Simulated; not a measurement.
# BN: response to equal strain of all cell vectors

A series on BN: equal strain of all cell vectors, -4.5 to +4.5 %; the shape is held and the atoms relax. Wanted: energy, stress and any gap along the series.

Program: an electronic-structure code. Level of theory: DFT r2SCAN, scalar-relativistic, plane waves, PAW. These are calculated values, not measurements.

3 further runs of the same task are left out: 1 that didn't finish, 2 set aside as unsound or not needed.

## Step 1: Starting point

The structure is orthorhombic, space group Fmm2 (No. 42). The conventional cell has a = 2.502 Å, b = 6.965 Å, c = 4.329 Å, α = 90.00°, β = 90.00°, γ = 90.00°. B (site symmetry mm2) has 3 N at 1.44 Å as nearest neighbours. N (site symmetry mm2) has 3 B at 1.44 Å as nearest neighbours.

Structure file:

```
CELL_PARAMETERS angstrom
2.50160 0.00000 0.00000
0.00000 6.96485 0.00000
0.00000 0.00000 4.32890
ATOMIC_POSITIONS crystal
B 0.50000 0.00000 0.50007
B 0.50000 0.50000 0.00007
B 0.00000 0.00000 0.00007
B 0.00000 0.50000 0.50007
N 0.50000 0.00000 0.16663
N 0.50000 0.50000 0.66663
N 0.00000 0.00000 0.66663
N 0.00000 0.50000 0.16663
```

It goes back to an entry of the Materials Project, which need not be the stable form.

## Step 2: Zero strain

Contents of input.yaml:

```yaml
crystal:
  lattice:
    - [2.5015965292, 0.0, 0.0]
    - [0.0, 6.9648539454, 0.0]
    - [0.0, 0.0, 4.3288968169]
  atoms:
    - { symbol: B, position: [0.5, 0.0, 0.5000732539] }
    - { symbol: B, position: [0.5, 0.5, 7.32539e-05] }
    - { symbol: B, position: [0.0, 0.0, 7.32539e-05] }
    - { symbol: B, position: [0.0, 0.5, 0.5000732539] }
    - { symbol: "N", position: [0.5, 0.0, 0.1666267361] }
    - { symbol: "N", position: [0.5, 0.5, 0.6666267361] }
    - { symbol: "N", position: [0.0, 0.0, 0.6666267361] }
    - { symbol: "N", position: [0.0, 0.5, 0.1666267361] }
basis:
  ecutwfc: 500
kpoints:
  mp_grid: { grid: [10, 4, 6] }
hamiltonian:
  xc: r2scan
scf:
  occupations: { method: gaussian, width: 0.02 }
output:
  forces: true
  stress: true
  eigenvalues: true
```

Command:

```bash
$ dft run input.yaml --threads 1 --pin off --max-ram 2560MiB --backend cpu --events-out ev --progress --plain --runs-dir out
```

The log of the run (excerpt; [...] marks lines left out):

```text
Warning: RAYON_NUM_THREADS=1 ignored (pool sized by the plan → 1); use --threads N
[...]
Pseudopotentials: kind: paw
Pseudopotential: B, paw, valence charge 3, recommended cutoff 500 eV (meta_gga), B.paw
Pseudopotential: N, paw, valence charge 5, recommended cutoff 500 eV (meta_gga), N.paw
Functional definition: r2SCAN
[...]
Crystal: 8 atoms, lattice volume = 75.423 Å³
Basis set: ecut = 500 eV, 1923 PW (Γ), exchange–correlation on 80×216×128 points (64 copies of the dense FFT grid, shifted against one another)
Bands: 24, of which v1, the nominal top of the filled ones, is band 16 counted from 1 (15 counted from 0)
Symmetry: 16 space group operations
Space group: Fmm2 (ITA 42), of the structure as read, at distance tolerance 4.2e-5 Å
[...]
E sigma→0 (E₀):  -2176.488506 eV
Fermi energy:    6.312693 eV
[...]
--- Forces (eV/Å), atoms counted from 1 ---
  atom   1  B      0.00000000    -0.00000000     0.00085693
  atom   2  B      0.00000000    -0.00000000     0.00085693
  atom   3  B      0.00000000    -0.00000000     0.00085693
  atom   4  B      0.00000000    -0.00000000     0.00085693
  atom   5  N     -0.00000000    -0.00000000    -0.00089868
  atom   6  N     -0.00000000    -0.00000000    -0.00089868
  atom   7  N      0.00000000    -0.00000000    -0.00089868
  atom   8  N      0.00000000    -0.00000000    -0.00089868
[...]
--- Stress (GPa, compression-positive) ---
        0.043338       0.000000       0.000000
        0.000000      -0.027128       0.000000
        0.000000       0.000000       0.043150
  P = ⅓ Tr σ = 0.0198 GPa (0.198 kbar)
--- Band table (eV; the first three rows and the last of 72) ---
[... band rows left out ...]
[...]
```

Wall time 20 s (1 thread of Intel Xeon at 2.70GHz, shared host); peak memory 0.52 GiB.

The crystal is set up in a cell of 8 atoms whose axes suit the strains; its energy is the zero of the series.

## Step 3: The gap over the whole zone

Edit input.yaml of step 2 so:

```diff
@@ -18,2 +18,3 @@
   mp_grid: { grid: [10, 4, 6] }
+  band_path: { path: [VBM, CBM], npoints: 2 }
 hamiltonian:
@@ -26 +27,7 @@
   eigenvalues: true
+checkpoint:
+  read: start.run
+  write: ck
+  compress: false
+  write_wavefunctions: false
+  write_every: 100000
```

Command:

```bash
$ dft run input.yaml --threads 1 --pin off --max-ram 2560MiB --backend cpu --events-out ev --progress --plain --runs-dir out
```

The log of the run (excerpt; [...] marks lines left out):

```text
[...]
SCF converged after 2 iterations
Free energy (F): -2176.488506 eV
[...]
E sigma→0 (E₀):  -2176.488506 eV
Fermi energy:    6.312721 eV
[...]
--- Forces (eV/Å), atoms counted from 1 ---
  atom   1  B      0.00000000    -0.00000000     0.00085752
  atom   2  B      0.00000000    -0.00000000     0.00085752
  atom   3  B      0.00000000    -0.00000000     0.00085752
[...]
  atom   6  N     -0.00000000    -0.00000000    -0.00089940
  atom   7  N      0.00000000     0.00000000    -0.00089940
  atom   8  N      0.00000000    -0.00000000    -0.00089940
[...]
--- Stress (GPa, compression-positive) ---
        0.043655       0.000000       0.000000
        0.000000      -0.027278       0.000000
        0.000000       0.000000       0.043464
  P = ⅓ Tr σ = 0.0199 GPa (0.199 kbar)
--- Band table (eV; the first three rows and the last of 72) ---
[... band rows left out ...]
[...]
```

It took 58 s on 1 thread of Intel Xeon at 2.70GHz, shared host; peak memory 0.52 GiB.

start.run is the saved state of the run that this one goes on from.

bands.tsv puts the valence top at k = (0.289, 0.000, 0.000) and the conduction bottom at (0.000, 0.000, 0.000) (fractions of the reciprocal vectors), 4.242 eV apart.

## Step 4: The cell strained by -1.5 %

Edit input.yaml of step 3 so:

```diff
@@ -2,5 +2,5 @@
   lattice:
-    - [2.5015965292, 0.0, 0.0]
-    - [0.0, 6.9648539454, 0.0]
-    - [0.0, 0.0, 4.3288968169]
+    - [2.4640725812, 0.0, 0.0]
+    - [0.0, 6.8603811362, 0.0]
+    - [0.0, 0.0, 4.2639633646]
   atoms:
@@ -18,3 +18,2 @@
   mp_grid: { grid: [10, 4, 6] }
-  band_path: { path: [VBM, CBM], npoints: 2 }
 hamiltonian:
@@ -27,7 +26,5 @@
   eigenvalues: true
-checkpoint:
-  read: start.run
-  write: ck
-  compress: false
-  write_wavefunctions: false
-  write_every: 100000
+relax:
+  adjacent_minimum: "off"
+  f_tol: 0.008
+  max_steps: 40
```

Command:

```bash
$ dft run input.yaml --threads 1 --pin off --max-ram 2560MiB --backend cpu --events-out ev --progress --plain --runs-dir out
```

The log of the run (excerpt; [...] marks lines left out):

```text
Warning: output.stress: scf.convergence.dr2_threshold = 6.4e-8 eV (the default of a walk held to its f_tol) is looser than the 8e-10 eV advised for a printed stress (1e-10 eV for each atom of the cell: 8). What an SCF threshold leaves in a stress goes as its square root, and in the free [...]
Warning: RAYON_NUM_THREADS=1 ignored (pool sized by the plan → 1); use --threads N
[...]
[... 3 set-up lines as earlier in the session ...]
[...]
--- Band table (eV; the first three rows and the last of 72) ---
[... band rows left out ...]
[...]
--- Relaxed structure (2 steps of the walk, 2 accepted, 0 SCFs on fresh bases) ---
  F+E_penalty+E_count = -2176.37031083 eV   max|allowed force component| = 2.347e-3 eV/Å
  atoms:
    - { symbol: B, position: [0.5, 0.0, 0.5000732539000001] }
    - { symbol: B, position: [0.5, 0.5, 7.32539e-5] }
    - { symbol: B, position: [0.0, 0.0, 7.32539e-5] }
    - { symbol: B, position: [0.0, 0.5, 0.5000732539000001] }
    - { symbol: N, position: [0.5, 0.0, 0.1666267361] }
    - { symbol: N, position: [0.5, 0.5, 0.6666267361] }
    - { symbol: N, position: [0.0, 0.0, 0.6666267361] }
    - { symbol: N, position: [0.0, 0.5, 0.1666267361] }
```

Run time: 53 s. Hardware: 1 thread of Intel Xeon at 2.70GHz, shared host; peak memory 0.52 GiB.

The steps of the relaxation:

| step | energy from step 1 (eV/cell) | largest force component (eV/Å) |
| --- | --- | --- |
| 1 | 0.0000 | 0.0023 |
| 2 | 0.0000 | 0.0023 |

Step 1 is the start.

The cell is held at each strain. Atoms start from the nearest strain of the same sign that is done.

## Step 5: Seeking the band edges at -1.5 %

Edit input.yaml of step 4 so:

```diff
@@ -18,2 +18,3 @@
   mp_grid: { grid: [10, 4, 6] }
+  band_path: { path: [VBM, CBM], npoints: 2 }
 hamiltonian:
@@ -26,5 +27,7 @@
   eigenvalues: true
-relax:
-  adjacent_minimum: "off"
-  f_tol: 0.008
-  max_steps: 40
+checkpoint:
+  read: start.run
+  write: ck
+  compress: false
+  write_wavefunctions: false
+  write_every: 100000
```

Command:

```bash
$ dft run input.yaml --threads 1 --pin off --max-ram 2560MiB --backend cpu --events-out ev --progress --plain --runs-dir out
```

The log of the run (excerpt; [...] marks lines left out):

```text
Warning: RAYON_NUM_THREADS=1 ignored (pool sized by the plan → 1); use --threads N
[...]
[... 4 set-up lines as earlier in the session ...]
[...]
Crystal: 8 atoms, lattice volume = 72.080 Å³
[...]
  atom   5  N     -0.00000000     0.00000000    -0.00236283
  atom   6  N      0.00000000     0.00000000    -0.00236283
  atom   7  N      0.00000000    -0.00000000    -0.00236283
  atom   8  N      0.00000000    -0.00000000    -0.00236283
[...]
--- Stress (GPa, compression-positive) ---
       17.434759       0.000000       0.000000
        0.000000       0.269069      -0.000000
       -0.000000       0.000000      17.403803
  P = ⅓ Tr σ = 11.7025 GPa (117.025 kbar)
--- Band table (eV; the first three rows and the last of 72) ---
[... band rows left out ...]
[...]
```

Wall time 49 s (1 thread of Intel Xeon at 2.70GHz, shared host); peak memory 0.5 GiB.

bands.tsv puts the valence top at k = (0.286, 0.000, 0.000) and the conduction bottom at (0.000, 0.000, 0.000) (fractions of the reciprocal vectors), 4.260 eV apart.

## Step 6: The cell strained by +1.5 %

Edit input.yaml of step 5 so:

```diff
@@ -2,5 +2,5 @@
   lattice:
-    - [2.4640725812, 0.0, 0.0]
-    - [0.0, 6.8603811362, 0.0]
-    - [0.0, 0.0, 4.2639633646]
+    - [2.5391204771, 0.0, 0.0]
+    - [0.0, 7.0693267546, 0.0]
+    - [0.0, 0.0, 4.3938302691]
   atoms:
@@ -18,3 +18,2 @@
   mp_grid: { grid: [10, 4, 6] }
-  band_path: { path: [VBM, CBM], npoints: 2 }
 hamiltonian:
@@ -27,7 +26,5 @@
   eigenvalues: true
-checkpoint:
-  read: start.run
-  write: ck
-  compress: false
-  write_wavefunctions: false
-  write_every: 100000
+relax:
+  adjacent_minimum: "off"
+  f_tol: 0.008
+  max_steps: 40
```

Command:

```bash
$ dft run input.yaml --threads 1 --pin off --max-ram 2560MiB --backend cpu --events-out ev --progress --plain --runs-dir out
```

The log of the run (excerpt; [...] marks lines left out):

```text
Warning: output.stress: scf.convergence.dr2_threshold = 6.4e-8 eV (the default of a walk held to its f_tol) is looser than the 8e-10 eV advised for a printed stress (1e-10 eV for each atom of the cell: 8). What an SCF threshold leaves in a stress goes as its square root, and in the free [...]
Warning: RAYON_NUM_THREADS=1 ignored (pool sized by the plan → 1); use --threads N
[...]
[... 3 set-up lines as earlier in the session ...]
[...]
[... band rows left out ...]
[...]
--- Relaxed structure (2 steps of the walk, 2 accepted, 0 SCFs on fresh bases) ---
  F+E_penalty+E_count = -2176.37979357 eV   max|allowed force component| = 4.801e-4 eV/Å
  atoms:
    - { symbol: B, position: [0.49999999999999994, 0.0, 0.5000732539] }
    - { symbol: B, position: [0.49999999999999994, 0.5, 7.325389999999998e-5] }
    - { symbol: B, position: [0.0, 0.0, 7.325389999999998e-5] }
    - { symbol: B, position: [0.0, 0.5, 0.5000732539] }
    - { symbol: N, position: [0.49999999999999994, 0.0, 0.1666267361] }
    - { symbol: N, position: [0.49999999999999994, 0.5, 0.6666267360999999] }
    - { symbol: N, position: [0.0, 0.0, 0.6666267360999999] }
    - { symbol: N, position: [0.0, 0.5, 0.1666267361] }
```

It took 54 s on 1 thread of Intel Xeon at 2.70GHz, shared host; peak memory 0.57 GiB.

Step by step:

| step | E - E(step 1) (eV/cell) | largest force component (eV/Å) |
| --- | --- | --- |
| 1 | 0.0000 | 0.0005 |
| 2 | 0.0000 | 0.0005 |

Step 1 is the start.

## Step 7: Seeking the band edges at +1.5 %

Edit input.yaml of step 6 so:

```diff
@@ -18,2 +18,3 @@
   mp_grid: { grid: [10, 4, 6] }
+  band_path: { path: [VBM, CBM], npoints: 2 }
 hamiltonian:
@@ -26,5 +27,7 @@
   eigenvalues: true
-relax:
-  adjacent_minimum: "off"
-  f_tol: 0.008
-  max_steps: 40
+checkpoint:
+  read: start.run
+  write: ck
+  compress: false
+  write_wavefunctions: false
+  write_every: 100000
```

Command:

```bash
$ dft run input.yaml --threads 1 --pin off --max-ram 2560MiB --backend cpu --events-out ev --progress --plain --runs-dir out
```

The log of the run (excerpt; [...] marks lines left out):

```text
Warning: RAYON_NUM_THREADS=1 ignored (pool sized by the plan → 1); use --threads N
[...]
[... 4 set-up lines as earlier in the session ...]
[...]
Crystal: 8 atoms, lattice volume = 78.869 Å³
[...]
  atom   5  N     -0.00000000    -0.00000000     0.00049239
  atom   6  N     -0.00000000    -0.00000000     0.00049239
  atom   7  N     -0.00000000    -0.00000000     0.00049239
  atom   8  N     -0.00000000    -0.00000000     0.00049239
[...]
--- Stress (GPa, compression-positive) ---
      -14.571031       0.000000       0.000000
        0.000000      -0.258144       0.000000
        0.000000       0.000000     -14.544846
  P = ⅓ Tr σ = -9.7913 GPa (-97.913 kbar)
--- Band table (eV; the first three rows and the last of 72) ---
[... band rows left out ...]
[...]
```

Run time: 69 s. Hardware: 1 thread of Intel Xeon at 2.70GHz, shared host; peak memory 0.54 GiB.

bands.tsv puts the valence top at k = (0.289, 0.000, 0.000) and the conduction bottom at (0.000, 0.000, 0.000) (fractions of the reciprocal vectors), 4.218 eV apart.

## Step 8: The cell strained by -3.0 %

Edit input.yaml of step 7 so:

```diff
@@ -2,5 +2,5 @@
   lattice:
-    - [2.5391204771, 0.0, 0.0]
-    - [0.0, 7.0693267546, 0.0]
-    - [0.0, 0.0, 4.3938302691]
+    - [2.4265486333, 0.0, 0.0]
+    - [0.0, 6.755908327, 0.0]
+    - [0.0, 0.0, 4.1990299124]
   atoms:
@@ -18,3 +18,2 @@
   mp_grid: { grid: [10, 4, 6] }
-  band_path: { path: [VBM, CBM], npoints: 2 }
 hamiltonian:
@@ -27,7 +26,5 @@
   eigenvalues: true
-checkpoint:
-  read: start.run
-  write: ck
-  compress: false
-  write_wavefunctions: false
-  write_every: 100000
+relax:
+  adjacent_minimum: "off"
+  f_tol: 0.008
+  max_steps: 40
```

Command:

```bash
$ dft run input.yaml --threads 1 --pin off --max-ram 2560MiB --backend cpu --events-out ev --progress --plain --runs-dir out
```

The log of the run (excerpt; [...] marks lines left out):

```text
Warning: output.stress: scf.convergence.dr2_threshold = 6.4e-8 eV (the default of a walk held to its f_tol) is looser than the 8e-10 eV advised for a printed stress (1e-10 eV for each atom of the cell: 8). What an SCF threshold leaves in a stress goes as its square root, and in the free [...]
Warning: RAYON_NUM_THREADS=1 ignored (pool sized by the plan → 1); use --threads N
[...]
[... 3 set-up lines as earlier in the session ...]
[...]
[... band rows left out ...]
[...]
--- Relaxed structure (2 steps of the walk, 2 accepted, 0 SCFs on fresh bases) ---
  F+E_penalty+E_count = -2175.99796565 eV   max|allowed force component| = 3.928e-3 eV/Å
  atoms:
    - { symbol: B, position: [0.5000000000000001, 0.0, 0.5000732539] }
    - { symbol: B, position: [0.5000000000000001, 0.5, 7.32539e-5] }
    - { symbol: B, position: [0.0, 0.0, 7.32539e-5] }
    - { symbol: B, position: [0.0, 0.5, 0.5000732539] }
    - { symbol: N, position: [0.5000000000000001, 0.0, 0.1666267361] }
    - { symbol: N, position: [0.5000000000000001, 0.5, 0.6666267361] }
    - { symbol: N, position: [0.0, 0.0, 0.6666267361] }
    - { symbol: N, position: [0.0, 0.5, 0.1666267361] }
```

Run time: 50 s. Hardware: 1 thread of Intel Xeon at 2.70GHz, shared host; peak memory 0.51 GiB.

The steps of the relaxation:

```csv
step,E - E(step 1) (eV/cell),largest force component (eV/Å)
1,0.0000,0.0039
2,0.0000,0.0039
```

Step 1 is the start.

## Step 9: Seeking the band edges at -3.0 %

Edit input.yaml of step 8 so:

```diff
@@ -18,2 +18,3 @@
   mp_grid: { grid: [10, 4, 6] }
+  band_path: { path: [VBM, CBM], npoints: 2 }
 hamiltonian:
@@ -26,5 +27,7 @@
   eigenvalues: true
-relax:
-  adjacent_minimum: "off"
-  f_tol: 0.008
-  max_steps: 40
+checkpoint:
+  read: start.run
+  write: ck
+  compress: false
+  write_wavefunctions: false
+  write_every: 100000
```

Command:

```bash
$ dft run input.yaml --threads 1 --pin off --max-ram 2560MiB --backend cpu --events-out ev --progress --plain --runs-dir out
```

The log of the run (excerpt; [...] marks lines left out):

```text
[...]
SCF converged after 2 iterations
Free energy (F): -2175.997966 eV
[...]
E sigma→0 (E₀):  -2175.997966 eV
Fermi energy:    7.216956 eV
[...]
--- Forces (eV/Å), atoms counted from 1 ---
  atom   1  B     -0.00000000     0.00000000     0.00391742
  atom   2  B     -0.00000000    -0.00000000     0.00391742
  atom   3  B      0.00000000     0.00000000     0.00391742
[...]
  atom   6  N     -0.00000000    -0.00000000    -0.00394141
  atom   7  N      0.00000000    -0.00000000    -0.00394141
  atom   8  N      0.00000000    -0.00000000    -0.00394141
[...]
--- Stress (GPa, compression-positive) ---
       38.030453       0.000000       0.000000
       -0.000000       0.646218       0.000000
        0.000000      -0.000000      37.963680
  P = ⅓ Tr σ = 25.5468 GPa (255.468 kbar)
--- Band table (eV; the first three rows and the last of 72) ---
[... band rows left out ...]
[...]
```

It took 51 s on 1 thread of Intel Xeon at 2.70GHz, shared host; peak memory 0.48 GiB.

Valence top (0.286, 0.000, 0.000), conduction bottom (0.000, 0.000, 0.000) in fractional k; the gap is 4.273 eV.

## Step 10: At +3.0 %

Edit input.yaml of step 9 so:

```diff
@@ -2,5 +2,5 @@
   lattice:
-    - [2.4265486333, 0.0, 0.0]
-    - [0.0, 6.755908327, 0.0]
-    - [0.0, 0.0, 4.1990299124]
+    - [2.576644425, 0.0, 0.0]
+    - [0.0, 7.1737995637, 0.0]
+    - [0.0, 0.0, 4.4587637214]
   atoms:
@@ -18,3 +18,2 @@
   mp_grid: { grid: [10, 4, 6] }
-  band_path: { path: [VBM, CBM], npoints: 2 }
 hamiltonian:
@@ -27,7 +26,5 @@
   eigenvalues: true
-checkpoint:
-  read: start.run
-  write: ck
-  compress: false
-  write_wavefunctions: false
-  write_every: 100000
+relax:
+  adjacent_minimum: "off"
+  f_tol: 0.008
+  max_steps: 40
```

Command:

```bash
$ dft run input.yaml --threads 1 --pin off --max-ram 2560MiB --backend cpu --events-out ev --progress --plain --runs-dir out
```

The log of the run (excerpt; [...] marks lines left out):

```text
Warning: output.stress: scf.convergence.dr2_threshold = 6.4e-8 eV (the default of a walk held to its f_tol) is looser than the 8e-10 eV advised for a printed stress (1e-10 eV for each atom of the cell: 8). What an SCF threshold leaves in a stress goes as its square root, and in the free [...]
Warning: RAYON_NUM_THREADS=1 ignored (pool sized by the plan → 1); use --threads N
[...]
[... 3 set-up lines as earlier in the session ...]
[...]
--- Band table (eV; the first three rows and the last of 72) ---
[... band rows left out ...]
[...]
--- Relaxed structure (2 steps of the walk, 2 accepted, 0 SCFs on fresh bases) ---
  F+E_penalty+E_count = -2176.06899100 eV   max|allowed force component| = 1.739e-3 eV/Å
  atoms:
    - { symbol: B, position: [0.5, 0.0, 0.5000732539] }
    - { symbol: B, position: [0.5, 0.5, 7.32539e-5] }
    - { symbol: B, position: [0.0, 0.0, 7.32539e-5] }
    - { symbol: B, position: [0.0, 0.5, 0.5000732539] }
    - { symbol: N, position: [0.5, 0.0, 0.16662673610000003] }
    - { symbol: N, position: [0.5, 0.5, 0.6666267361] }
    - { symbol: N, position: [0.0, 0.0, 0.6666267361] }
    - { symbol: N, position: [0.0, 0.5, 0.16662673610000003] }
```

It took 50 s on 1 thread of Intel Xeon at 2.70GHz, shared host; peak memory 0.55 GiB.

The steps of the relaxation:

```
step  energy from step 1 (eV/cell)  largest force component (eV/Å)
   1                        0.0000                          0.0017
   2                        0.0000                          0.0017
```

Step 1 is the start.

[end of part 1 of 3]
